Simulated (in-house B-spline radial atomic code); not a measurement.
# Th¹⁷⁺: binding energies from hole states

Aim: binding energies of the shells of Th¹⁷⁺, from runs with electrons taken out, set against the orbital energies of the parent.

Method: Dirac-Hartree-Fock, average of configuration, Fermi nucleus, basis-set limit. Code: in-house B-spline radial atomic code version 1.

**1. What is computed**

| Property | Result |
| --- | --- |
| element | thorium (Z = 90) |
| charge | +17 |
| electrons | 73 |
| configuration | [Xe] 4f14 5d5 |
| Hamiltonian | Dirac-Coulomb |
| nucleus | Fermi, rms radius 5.785 fm |

Outer shells as boxes (Hund's rule):

[Xe] 4f14 5d5
```
[Xe] core
4f [↑↓][↑↓][↑↓][↑↓][↑↓][↑↓][↑↓]
5d [↑ ][↑ ][↑ ][↑ ][↑ ]
```

The boxes draw the filling by Hund's rule, which heavy ions in jj coupling don't follow; these runs average over all states of the configuration.

Settings, as recorded:

```ini
Z = 90
electrons = 73.0
configuration = [Xe] 4f14 5d5
hamiltonian = dirac
method = hf
spin_polarised = False
nucleus = fermi
rms_radius = 5.7848
mass_number = 232
atomic_mass = 232.038053606
speed_of_light = 137.035999084
```

From the earlier run of the reference: total energy -26417.280781 hartree. Levels, eight at most:

```csv
orbital,occupation,energy (eV),<r> (bohr)
4d5/2,6,-1022.26,0.3726
4f5/2,6,-686.44,0.3630
4f7/2,8,-676.57,0.3682
5s1/2,2,-613.73,0.6839
5p1/2,2,-547.36,0.7071
5p3/2,4,-495.00,0.7693
5d3/2,2,-398.09,0.8320
5d5/2,3,-389.59,0.8517
```

**2. The 1s hole**

Settings: those of step 1 with these lines changed.

```diff
@@ -1,4 +1,4 @@
 Z = 90
-electrons = 73.0
-configuration = [Xe] 4f14 5d5
+electrons = 72.0
+configuration = 1s1 2s2 2p6 3s2 3p6 3d10 4s2 4p6 4d10 4f14 5s2 5p6 5d5
 hamiltonian = dirac
```

Results of the run (chosen fields of its result record, rounded):

```text
{
  "status": "converged",
  "scf [iteration, energy, orbital gradient]": [
    [1, -22259.4625678, 2.79],
    [2, -22327.2566536, 1.7],
    [3, -22348.4125689, 0.459],
    [4, -22349.9522779, 0.119],
    [5, -22350.0404498, 0.0545],
    [6, -22350.0661706, 0.00239],
    [7, -22350.0661954, 0.000459],
    [8, -22350.0661964, 2.55e-05],
    [9, -22350.0661964, 5.56e-07]
  ],
  "energy [hartree]": {"total": -22350.0661964, "kinetic": 26559.5648314, "nuclear": -57075.0120768, "coulomb": 8529.26145974, "exact_exchange": -363.880410656},
  "breit [hartree]": {"gaunt": 20.64327, "retardation": -2.750975, "frequency_dependence": -0.4966896},
  "qed [hartree]": {"self_energy": 19.34151, "uehling": -4.503138, "wichmann_kroll": 0.2336176},
  "recoil [hartree]": 0.0325582,
  "total_with_corrections [hartree]": -22317.5660414,
  "orbitals [hartree, bohr; first row names the columns]": [
    ["name", "occ", "eps", "<r>"],
    ["1s1/2", 1.0, -4131.9237, 0.014078],
    ["2s1/2", 2.0, -787.40513, 0.057915],
    ["2p1/2", 2.0, -763.62649, 0.046862],
    ["2p3/2", 4.0, -632.1875, 0.056799],
    ["3s1/2", 2.0, -211.18338, 0.15027],
    ["3p1/2", 2.0, -199.15787, 0.14093],
    ["3p3/2", 4.0, -168.62728, 0.15873],
    ["3d3/2", 4.0, -147.98114, 0.13703],
    ["3d5/2", 6.0, -141.69824, 0.14238],
    ["4s1/2", 2.0, -64.707476, 0.32655],
    ["4p1/2", 2.0, -59.046018, 0.32428],
    ["4p3/2", 4.0, -50.998361, 0.35815],
    ["4d3/2", 4.0, -41.455779, 0.35538],
    ["4d5/2", 6.0, -39.931346, 0.36589],
    ["4f5/2", 6.0, -27.308119, 0.3548],
    ["4f7/2", 8.0, -26.917572, 0.35995],
    ["5s1/2", 2.0, -24.098175, 0.67071],
    ["5p1/2", 2.0, -21.662329, 0.69035],
    ["5p3/2", 4.0, -19.602409, 0.75129],
    ["5d3/2", 2.0, -15.928149, 0.80803],
    ["5d5/2", 3.0, -15.584894, 0.82727]
  ],
  "sum_r [bohr^k]": {"-1": 634.242, "1": 24.25525, "2": 13.48715},
  "energy_minus_base [hartree]": 4067.21458,
  "energy_minus_base_with_corrections [hartree]": 4042.16955
}
```

Run time: 1.7 s. Hardware: 1 thread, shared host.

energy_minus_base is the energy less that of the reference run.

**3. The 2s hole**

Settings: those of step 2 with these lines changed.

```diff
@@ -2,3 +2,3 @@
 electrons = 72.0
-configuration = 1s1 2s2 2p6 3s2 3p6 3d10 4s2 4p6 4d10 4f14 5s2 5p6 5d5
+configuration = 1s2 2s1 2p6 3s2 3p6 3d10 4s2 4p6 4d10 4f14 5s2 5p6 5d5
 hamiltonian = dirac
```

From the record:

```text
{
  "status": "converged",
  "scf [iteration, energy, orbital gradient]": [
    [1, -25559.0208587, 2.79],
    [2, -25626.4157485, 1.68],
    [3, -25646.9086647, 0.457],
    [4, -25648.410615, 0.12],
    [5, -25648.498847, 0.0539],
    [6, -25648.5238305, 0.00386],
    [7, -25648.5238669, 0.000467],
    [8, -25648.5238679, 2.46e-05],
    [9, -25648.5238679, 6.79e-07]
  ],
  "energy [hartree]": {"total": -25648.5238679, "kinetic": 30802.6682904, "nuclear": -64722.6229533, "coulomb": 8679.60287386, "exact_exchange": -408.172078835},
  "breit [hartree]": {"gaunt": 36.55, "retardation": -3.887332, "frequency_dependence": -0.9336313},
  "qed [hartree]": {"self_energy": 28.97254, "uehling": -6.979755, "wichmann_kroll": 0.3633314},
  "recoil [hartree]": 0.03444993,
  "total_with_corrections [hartree]": -25594.4042651,
  "orbitals [hartree, bohr; first row names the columns]": [
    ["name", "occ", "eps", "<r>"],
    ["1s1/2", 2.0, -4087.2647, 0.014104],
    ["2s1/2", 1.0, -782.3995, 0.058409],
    ["2p1/2", 2.0, -753.58419, 0.047315],
    ["2p3/2", 4.0, -625.99107, 0.057181],
    ["3s1/2", 2.0, -209.89547, 0.15081],
    ["3p1/2", 2.0, -197.58377, 0.14177],
    ["3p3/2", 4.0, -167.71231, 0.15937],
    ["3d3/2", 4.0, -147.76947, 0.13736],
    ["3d5/2", 6.0, -141.56921, 0.14264],
    ["4s1/2", 2.0, -64.402346, 0.32766],
    ["4p1/2", 2.0, -58.673835, 0.32579],
    ["4p3/2", 4.0, -50.788897, 0.3593],
    ["4d3/2", 4.0, -41.41901, 0.35585],
    ["4d5/2", 6.0, -39.915243, 0.36623],
    ["4f5/2", 6.0, -27.384963, 0.35428],
    ["4f7/2", 8.0, -26.992734, 0.35942],
    ["5s1/2", 2.0, -24.022682, 0.67263],
    ["5p1/2", 2.0, -21.573644, 0.69298],
    ["5p3/2", 4.0, -19.552991, 0.75315],
    ["5d3/2", 2.0, -15.923227, 0.8086],
    ["5d5/2", 3.0, -15.584134, 0.8276]
  ],
  "sum_r [bohr^k]": {"-1": 719.256, "1": 24.24767, "2": 13.52062},
  "energy_minus_base [hartree]": 768.756913,
  "energy_minus_base_with_corrections [hartree]": 765.331326
}
```

Run time: 1.6 s. Hardware: 1 thread, shared host.

**4. The 2p1/2 hole**

In configurations, a minus sign after the shell means j = l − 1/2 and a plus sign j = l + 1/2; the count of electrons follows.

Settings: those of step 3 with these lines changed.

```diff
@@ -2,3 +2,3 @@
 electrons = 72.0
-configuration = 1s2 2s1 2p6 3s2 3p6 3d10 4s2 4p6 4d10 4f14 5s2 5p6 5d5
+configuration = 1s2 2s2 2p-1 2p+4 3s2 3p6 3d10 4s2 4p6 4d10 4f14 5s2 5p6 5d5
 hamiltonian = dirac
```

From the record:

```text
{
  "status": "converged",
  "scf [iteration, energy, orbital gradient]": [
    [1, -25587.7067807, 2.79],
    [2, -25655.083235, 1.69],
    [3, -25675.7370209, 0.457],
    [4, -25677.2481248, 0.12],
    [5, -25677.3363335, 0.0541],
    [6, -25677.3614985, 0.00344],
    [7, -25677.3615303, 0.000466],
    [8, -25677.3615313, 2.45e-05],
    [9, -25677.3615313, 7.24e-07]
  ],
  "energy [hartree]": {"total": -25677.3615313, "kinetic": 30849.2121212, "nuclear": -64773.2851662, "coulomb": 8655.82852159, "exact_exchange": -409.117007888},
  "breit [hartree]": {"gaunt": 35.05093, "retardation": -3.718335, "frequency_dependence": -0.9119756},
  "qed [hartree]": {"self_energy": 30.6789, "uehling": -7.381982, "wichmann_kroll": 0.3824346},
  "recoil [hartree]": 0.03745949,
  "total_with_corrections [hartree]": -25623.2241007,
  "orbitals [hartree, bohr; first row names the columns]": [
    ["name", "occ", "eps", "<r>"],
    ["1s1/2", 2.0, -4092.0544, 0.014093],
    ["2s1/2", 2.0, -782.21782, 0.058207],
    ["2p1/2", 1.0, -757.1315, 0.047468],
    ["2p3/2", 4.0, -628.28855, 0.057084],
    ["3s1/2", 2.0, -210.32514, 0.15072],
    ["3p1/2", 2.0, -197.50698, 0.14162],
    ["3p3/2", 4.0, -167.97752, 0.15919],
    ["3d3/2", 4.0, -147.70456, 0.13737],
    ["3d5/2", 6.0, -141.71681, 0.14249],
    ["4s1/2", 2.0, -64.49924, 0.32734],
    ["4p1/2", 2.0, -58.66019, 0.32577],
    ["4p3/2", 4.0, -50.849347, 0.35898],
    ["4d3/2", 4.0, -41.402137, 0.3559],
    ["4d5/2", 6.0, -39.946134, 0.36597],
    ["4f5/2", 6.0, -27.3669, 0.35441],
    ["4f7/2", 8.0, -26.976452, 0.35952],
    ["5s1/2", 2.0, -24.046532, 0.67205],
    ["5p1/2", 2.0, -21.569663, 0.69302],
    ["5p3/2", 4.0, -19.567509, 0.75262],
    ["5d3/2", 2.0, -15.918827, 0.80876],
    ["5d5/2", 3.0, -15.590555, 0.8272]
  ],
  "sum_r [bohr^k]": {"-1": 719.8265, "1": 24.25018, "2": 13.51312},
  "energy_minus_base [hartree]": 739.919249,
  "energy_minus_base_with_corrections [hartree]": 736.51149
}
```

Run time: 1.7 s. Hardware: 1 thread, shared host.

**5. The 2p3/2 hole**

Settings: those of step 4 with these lines changed.

```diff
@@ -2,3 +2,3 @@
 electrons = 72.0
-configuration = 1s2 2s2 2p-1 2p+4 3s2 3p6 3d10 4s2 4p6 4d10 4f14 5s2 5p6 5d5
+configuration = 1s2 2s2 2p-2 2p+3 3s2 3p6 3d10 4s2 4p6 4d10 4f14 5s2 5p6 5d5
 hamiltonian = dirac
```

From the record:

```text
{
  "status": "converged",
  "scf [iteration, energy, orbital gradient]": [
    [1, -25714.0061535, 2.79],
    [2, -25781.3645992, 1.68],
    [3, -25801.869816, 0.458],
    [4, -25803.3721575, 0.12],
    [5, -25803.4603275, 0.0539],
    [6, -25803.4853213, 0.00357],
    [7, -25803.4853565, 0.000465],
    [8, -25803.4853574, 2.43e-05],
    [9, -25803.4853574, 7.26e-07]
  ],
  "energy [hartree]": {"total": -25803.4853574, "kinetic": 31322.7997201, "nuclear": -65393.8115702, "coulomb": 8679.67676655, "exact_exchange": -412.15027389},
  "breit [hartree]": {"gaunt": 36.36673, "retardation": -3.716005, "frequency_dependence": -0.7191169},
  "qed [hartree]": {"self_energy": 30.65338, "uehling": -7.444592, "wichmann_kroll": 0.3862612},
  "recoil [hartree]": 0.03667447,
  "total_with_corrections [hartree]": -25747.9220218,
  "orbitals [hartree, bohr; first row names the columns]": [
    ["name", "occ", "eps", "<r>"],
    ["1s1/2", 2.0, -4087.0056, 0.014099],
    ["2s1/2", 2.0, -780.94715, 0.058259],
    ["2p1/2", 2.0, -754.60364, 0.047316],
    ["2p3/2", 3.0, -627.23881, 0.057397],
    ["3s1/2", 2.0, -210.13046, 0.15082],
    ["3p1/2", 2.0, -197.64719, 0.14173],
    ["3p3/2", 4.0, -167.63445, 0.15923],
    ["3d3/2", 4.0, -147.8407, 0.1373],
    ["3d5/2", 6.0, -141.48196, 0.14271],
    ["4s1/2", 2.0, -64.454581, 0.32752],
    ["4p1/2", 2.0, -58.688885, 0.32573],
    ["4p3/2", 4.0, -50.772991, 0.35935],
    ["4d3/2", 4.0, -41.436617, 0.35574],
    ["4d5/2", 6.0, -39.899046, 0.36633],
    ["4f5/2", 6.0, -27.385122, 0.35428],
    ["4f7/2", 8.0, -26.991575, 0.35944],
    ["5s1/2", 2.0, -24.03587, 0.67234],
    ["5p1/2", 2.0, -21.577396, 0.69287],
    ["5p3/2", 4.0, -19.549065, 0.75328],
    ["5d3/2", 2.0, -15.927221, 0.8084],
    ["5d5/2", 3.0, -15.580581, 0.82778]
  ],
  "sum_r [bohr^k]": {"-1": 726.722, "1": 24.24872, "2": 13.52088},
  "energy_minus_base [hartree]": 613.795423,
  "energy_minus_base_with_corrections [hartree]": 611.813569
}
```

Wall time 2 s (1 thread, shared host).

**6. The 3s hole**

Settings: those of step 5 with these lines changed.

```diff
@@ -2,3 +2,3 @@
 electrons = 72.0
-configuration = 1s2 2s2 2p-2 2p+3 3s2 3p6 3d10 4s2 4p6 4d10 4f14 5s2 5p6 5d5
+configuration = 1s2 2s2 2p6 3s1 3p6 3d10 4s2 4p6 4d10 4f14 5s2 5p6 5d5
 hamiltonian = dirac
```

From the record:

```text
{
  "status": "converged",
  "scf [iteration, energy, orbital gradient]": [
    [1, -26125.8193416, 2.79],
    [2, -26192.511535, 1.84],
    [3, -26211.6600812, 0.452],
    [4, -26213.0827703, 0.119],
    [5, -26213.1696085, 0.0618],
    [6, -26213.1931553, 0.00579],
    [7, -26213.1932125, 0.000538],
    [8, -26213.1932134, 2.51e-05],
    [9, -26213.1932134, 7.97e-07]
  ],
  "energy [hartree]": {"total": -26213.1932134, "kinetic": 31645.766753, "nuclear": -66220.7357529, "coulomb": 8784.00974409, "exact_exchange": -422.233957704},
  "breit [hartree]": {"gaunt": 38.29438, "retardation": -4.045983, "frequency_dependence": -0.9093666},
  "qed [hartree]": {"self_energy": 30.38645, "uehling": -7.325929, "wichmann_kroll": 0.3805439},
  "recoil [hartree]": 0.0354896,
  "total_with_corrections [hartree]": -26156.3776257,
  "orbitals [hartree, bohr; first row names the columns]": [
    ["name", "occ", "eps", "<r>"],
    ["1s1/2", 2.0, -4076.7286, 0.014103],
    ["2s1/2", 2.0, -775.50557, 0.058452],
    ["2p1/2", 2.0, -747.30162, 0.047493],
    ["2p3/2", 4.0, -620.7816, 0.057393],
    ["3s1/2", 1.0, -209.03981, 0.15191],
    ["3p1/2", 2.0, -195.58268, 0.14255],
    ["3p3/2", 4.0, -166.08786, 0.16028],
    ["3d3/2", 4.0, -146.16763, 0.13842],
    ["3d5/2", 6.0, -140.13938, 0.14368],
    ["4s1/2", 2.0, -64.146872, 0.32839],
    ["4p1/2", 2.0, -58.404064, 0.32705],
    ["4p3/2", 4.0, -50.569865, 0.3606],
    ["4d3/2", 4.0, -41.21798, 0.35747],
    ["4d5/2", 6.0, -39.74134, 0.36776],
    ["4f5/2", 6.0, -27.440589, 0.35466],
    ["4f7/2", 8.0, -27.05338, 0.3597],
    ["5s1/2", 2.0, -23.967834, 0.6741],
    ["5p1/2", 2.0, -21.51473, 0.6949],
    ["5p3/2", 4.0, -19.503058, 0.75512],
    ["5d3/2", 2.0, -15.881724, 0.81102],
    ["5d5/2", 3.0, -15.547808, 0.82984]
  ],
  "sum_r [bohr^k]": {"-1": 735.9078, "1": 24.22892, "2": 13.57236},
  "energy_minus_base [hartree]": 204.087567,
  "energy_minus_base_with_corrections [hartree]": 203.357965
}
```

Wall time 1.9 s (1 thread, shared host).

**7. The 3p1/2 hole**

Settings: those of step 6 with these lines changed.

```diff
@@ -2,3 +2,3 @@
 electrons = 72.0
-configuration = 1s2 2s2 2p6 3s1 3p6 3d10 4s2 4p6 4d10 4f14 5s2 5p6 5d5
+configuration = 1s2 2s2 2p6 3s2 3p-1 3p+4 3d10 4s2 4p6 4d10 4f14 5s2 5p6 5d5
 hamiltonian = dirac
```

From the record:

```text
{
  "status": "converged",
  "scf [iteration, energy, orbital gradient]": [
    [1, -26138.617864, 2.79],
    [2, -26205.3827204, 1.8],
    [3, -26224.6623602, 0.452],
    [4, -26226.0938428, 0.119],
    [5, -26226.1807926, 0.0605],
    [6, -26226.2045189, 0.00552],
    [7, -26226.2045709, 0.00052],
    [8, -26226.2045719, 2.3e-05],
    [9, -26226.2045719, 7.09e-07]
  ],
  "energy [hartree]": {"total": -26226.2045719, "kinetic": 31664.9804519, "nuclear": -66244.6421853, "coulomb": 8776.23348842, "exact_exchange": -422.776326904},
  "breit [hartree]": {"gaunt": 37.99668, "retardation": -4.014877, "frequency_dependence": -0.9141523},
  "qed [hartree]": {"self_energy": 30.77642, "uehling": -7.418414, "wichmann_kroll": 0.3848751},
  "recoil [hartree]": 0.03617943,
  "total_with_corrections [hartree]": -26169.3578642,
  "orbitals [hartree, bohr; first row names the columns]": [
    ["name", "occ", "eps", "<r>"],
    ["1s1/2", 2.0, -4077.6387, 0.014102],
    ["2s1/2", 2.0, -776.14631, 0.058396],
    ["2p1/2", 2.0, -747.42748, 0.047531],
    ["2p3/2", 4.0, -621.24733, 0.057379],
    ["3s1/2", 2.0, -208.5381, 0.15147],
    ["3p1/2", 1.0, -196.36528, 0.14302],
    ["3p3/2", 4.0, -166.54889, 0.16015],
    ["3d3/2", 4.0, -145.98759, 0.13835],
    ["3d5/2", 6.0, -140.37898, 0.1436],
    ["4s1/2", 2.0, -64.240234, 0.32843],
    ["4p1/2", 2.0, -58.327679, 0.32686],
    ["4p3/2", 4.0, -50.607035, 0.36043],
    ["4d3/2", 4.0, -41.221603, 0.3574],
    ["4d5/2", 6.0, -39.761807, 0.36759],
    ["4f5/2", 6.0, -27.412197, 0.3549],
    ["4f7/2", 8.0, -27.067186, 0.35943],
    ["5s1/2", 2.0, -23.987632, 0.6737],
    ["5p1/2", 2.0, -21.499227, 0.6952],
    ["5p3/2", 4.0, -19.511092, 0.75484],
    ["5d3/2", 2.0, -15.8828, 0.81093],
    ["5d5/2", 3.0, -15.552074, 0.82959]
  ],
  "sum_r [bohr^k]": {"-1": 736.1752, "1": 24.2312, "2": 13.56827},
  "energy_minus_base [hartree]": 191.076209,
  "energy_minus_base_with_corrections [hartree]": 190.377727
}
```

Wall time 1.9 s (1 thread, shared host).

**8. The 3p3/2 hole**

Settings: those of step 7 with these lines changed.

```diff
@@ -2,3 +2,3 @@
 electrons = 72.0
-configuration = 1s2 2s2 2p6 3s2 3p-1 3p+4 3d10 4s2 4p6 4d10 4f14 5s2 5p6 5d5
+configuration = 1s2 2s2 2p6 3s2 3p-2 3p+3 3d10 4s2 4p6 4d10 4f14 5s2 5p6 5d5
 hamiltonian = dirac
```

From the record:

```text
{
  "status": "converged",
  "scf [iteration, energy, orbital gradient]": [
    [1, -26168.2880139, 2.79],
    [2, -26234.8087662, 1.91],
    [3, -26253.8334048, 0.451],
    [4, -26255.2501087, 0.119],
    [5, -26255.336683, 0.0617],
    [6, -26255.3601557, 0.00508],
    [7, -26255.360209, 0.000505],
    [8, -26255.36021, 2.35e-05],
    [9, -26255.36021, 6.8e-07]
  ],
  "energy [hartree]": {"total": -26255.36021, "kinetic": 31775.4758506, "nuclear": -66395.7737237, "coulomb": 8788.93744802, "exact_exchange": -423.999784918},
  "breit [hartree]": {"gaunt": 38.27241, "retardation": -4.014392, "frequency_dependence": -0.8621304},
  "qed [hartree]": {"self_energy": 30.77656, "uehling": -7.435134, "wichmann_kroll": 0.3858835},
  "recoil [hartree]": 0.03596144,
  "total_with_corrections [hartree]": -26198.2010508,
  "orbitals [hartree, bohr; first row names the columns]": [
    ["name", "occ", "eps", "<r>"],
    ["1s1/2", 2.0, -4076.3934, 0.014103],
    ["2s1/2", 2.0, -775.54209, 0.058413],
    ["2p1/2", 2.0, -747.1706, 0.047492],
    ["2p3/2", 4.0, -620.49536, 0.057442],
    ["3s1/2", 2.0, -208.30971, 0.15152],
    ["3p1/2", 2.0, -195.81314, 0.14258],
    ["3p3/2", 3.0, -166.4219, 0.16086],
    ["3d3/2", 4.0, -146.10841, 0.13848],
    ["3d5/2", 6.0, -139.90773, 0.14371],
    ["4s1/2", 2.0, -64.210041, 0.3286],
    ["4p1/2", 2.0, -58.406215, 0.32709],
    ["4p3/2", 4.0, -50.536198, 0.36029],
    ["4d3/2", 4.0, -41.210155, 0.35756],
    ["4d5/2", 6.0, -39.72464, 0.36794],
    ["4f5/2", 6.0, -27.443173, 0.35472],
    ["4f7/2", 8.0, -27.030677, 0.36007],
    ["5s1/2", 2.0, -23.981408, 0.67388],
    ["5p1/2", 2.0, -21.515199, 0.69491],
    ["5p3/2", 4.0, -19.495504, 0.75533],
    ["5d3/2", 2.0, -15.879928, 0.81112],
    ["5d5/2", 3.0, -15.544036, 0.83006]
  ],
  "sum_r [bohr^k]": {"-1": 737.8547, "1": 24.22739, "2": 13.57594},
  "energy_minus_base [hartree]": 161.920571,
  "energy_minus_base_with_corrections [hartree]": 161.53454
}
```

It took 1.9 s on 1 thread, shared host.

Radial density 4πr²n(r) and radial functions P(r) = rR(r):

```csv
r (bohr),4πr²n,3p3/2,5d5/2
0.00136,30.43,0.0192,0.0000
0.00204,49.75,0.0399,0.0001
0.00306,76.41,0.0820,0.0004
0.00458,106.9,0.1638,0.0011
0.00685,131.5,0.3155,0.0034
0.0103,136.8,0.5801,0.0102
0.0153,123.9,0.9652,0.0280
0.0230,124.8,1.4237,0.0739
0.0344,159.4,1.6494,0.1723
0.0515,165.9,1.1121,0.3397
0.0770,139.4,-0.4986,0.5071
0.115,162.1,-2.3163,0.4359
0.173,116.9,-2.5825,-0.1197
0.258,111.5,-1.2698,-0.7197
0.387,93.10,-0.2494,-0.3454
0.579,37.33,-0.0167,0.8710
0.866,20.02,0.0017,1.2722
1.30,2.239,0.0008,0.5488
1.94,0.02337,0.0001,0.0660
2.91,6.776e-06,0.0000,0.0012
```

Clear maxima of the radial density (full grid of the record): 0.0084, 0.042, 0.12, 0.32 bohr.

X-ray form factor of the spherical density:

```csv
sinθ/λ (1/Å),f (electrons)
0,72.000
0.1,71.014
0.2,68.220
0.3,64.060
0.4,59.112
0.6,48.975
0.8,40.491
1,34.011
1.4,24.797
1.8,18.803
2.5,13.800
4,8.455
6,4.946
```

**9. Results**

| hole | ΔSCF (eV) | with Breit, QED, recoil (eV) | −ε of the parent (eV) | −ε less ΔSCF (eV) |
| --- | --- | --- | --- | --- |
| 1s | 110674.5 | 109993.0 | 110768.1 | 93.59 |
| 2s | 20918.9 | 20825.7 | 20971.7 | 52.73 |
| 2p1/2 | 20134.2 | 20041.5 | 20192.6 | 58.33 |
| 2p3/2 | 16702.2 | 16648.3 | 16755.0 | 52.74 |
| 3s | 5553.51 | 5533.65 | 5579.98 | 26.48 |
| 3p1/2 | 5199.45 | 5180.44 | 5227.42 | 27.97 |
| 3p3/2 | 4406.08 | 4395.58 | 4431.03 | 24.95 |

What this shows: Koopmans' values overshoot, as they freeze the orbitals; relaxation lowers the cost by 93.6 eV for 1s and 24.95 eV for 3p3/2. The difference of the 1s and 2p3/2 holes gives a Kα1 line at 93344.7 eV for this charge state (with Breit, QED and recoil). The spin-orbit splitting of the 2p hole is 3393.20 eV with those corrections. Values are for the free ion, measured from the vacuum level.
